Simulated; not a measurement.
Program: an electronic-structure code.

Input file:

```yaml
accuracy: low
crystal:
  lattice:
    - [7.16, 0.0, 0.0]
    - [0.0, 7.16, 0.0]
    - [0.0, 0.0, 7.16]
  atoms:
    - { symbol: Si, position: [0.24157026, 0.25952387, 0.26227051] }
    - { symbol: Si, position: [0.26223247, 0.72040962, 0.78134673] }
    - { symbol: Si, position: [0.77906926, 0.22942103, 0.71097475] }
    - { symbol: Si, position: [0.71704951, 0.79096797, 0.24408936] }
    - { symbol: Si, position: [0.99945388, 0.98623533, 1.00159875] }
    - { symbol: Si, position: [0.46835823, -0.01110476, 0.50995586] }
    - { symbol: Si, position: [0.55315873, 0.4665748, 0.008617] }
    - { symbol: Si, position: [-0.01433314, 0.54344985, 0.47767146] }
    - { symbol: O, position: [0.10696742, 0.14493688, 0.12652561] }
    - { symbol: O, position: [0.34788821, 0.88541371, 0.6587047] }
    - { symbol: O, position: [0.64931269, 0.32337611, 0.86112619] }
    - { symbol: O, position: [0.8655466, 0.71809238, 0.4023104] }
    - { symbol: O, position: [0.6744224, 0.61886774, 0.10358969] }
    - { symbol: O, position: [0.85017123, 0.37515322, 0.54273329] }
    - { symbol: O, position: [0.16018492, 0.83182022, 0.97298841] }
    - { symbol: O, position: [0.31862653, 0.15094711, 0.44817515] }
    - { symbol: O, position: [0.08045121, 0.64475298, 0.66186582] }
    - { symbol: O, position: [0.51077321, 0.84130758, 0.31839335] }
    - { symbol: O, position: [0.93899893, 0.12302794, 0.83236288] }
    - { symbol: O, position: [0.45751461, 0.33129652, 0.15732327] }
    - { symbol: O, position: [0.66095055, 0.0674328, 0.60607198] }
    - { symbol: O, position: [0.41215532, 0.58097294, 0.87128621] }
    - { symbol: O, position: [0.81669569, 0.95954213, 0.11300909] }
    - { symbol: O, position: [0.14252584, 0.44960912, 0.3458415] }
    - { symbol: H, position: [0.80409018, 0.70427982, 0.79096673], spin: 1.0 }
magnetization:
  spin_polarized: true
basis:
  ecutwfc: 420.0
kpoints:
  mp_grid: { grid: [1, 1, 1] }
hamiltonian:
  xc: pbe
  dispersion: d3bj
  pseudopotentials: { kind: paw, paw: { folder: soft_1 } }
scf:
  occupations: { method: fermi_dirac, width: 0.05 }
  lower_state_search: "off"
  max_iter: 68
md:
  timestep: 0.75
  n_steps: 25
  ensemble: nvt_langevin
  initial_velocities: maxwell_boltzmann
  seed: 366442
```

Launched with:

```bash
$ dft run input.yaml --threads 1 --pin off --max-ram 3072MiB --backend cpu --events-out ev --progress --plain --runs-dir out
```

Q: What happens when this is run?

A: The program refused the input.

```
Error: invalid value for `md.temperature`: is required — the nvt_* ensembles, npt_langevin and the maxwell_boltzmann velocity draw need a target temperature in K
```

The PBE-D3(BJ) dynamics run behind this (25 atoms in its input) lasted 0.03 s of wall time on one thread of Arm Neoverse V1. The host was shared, so the time is rough. The program was a development build.
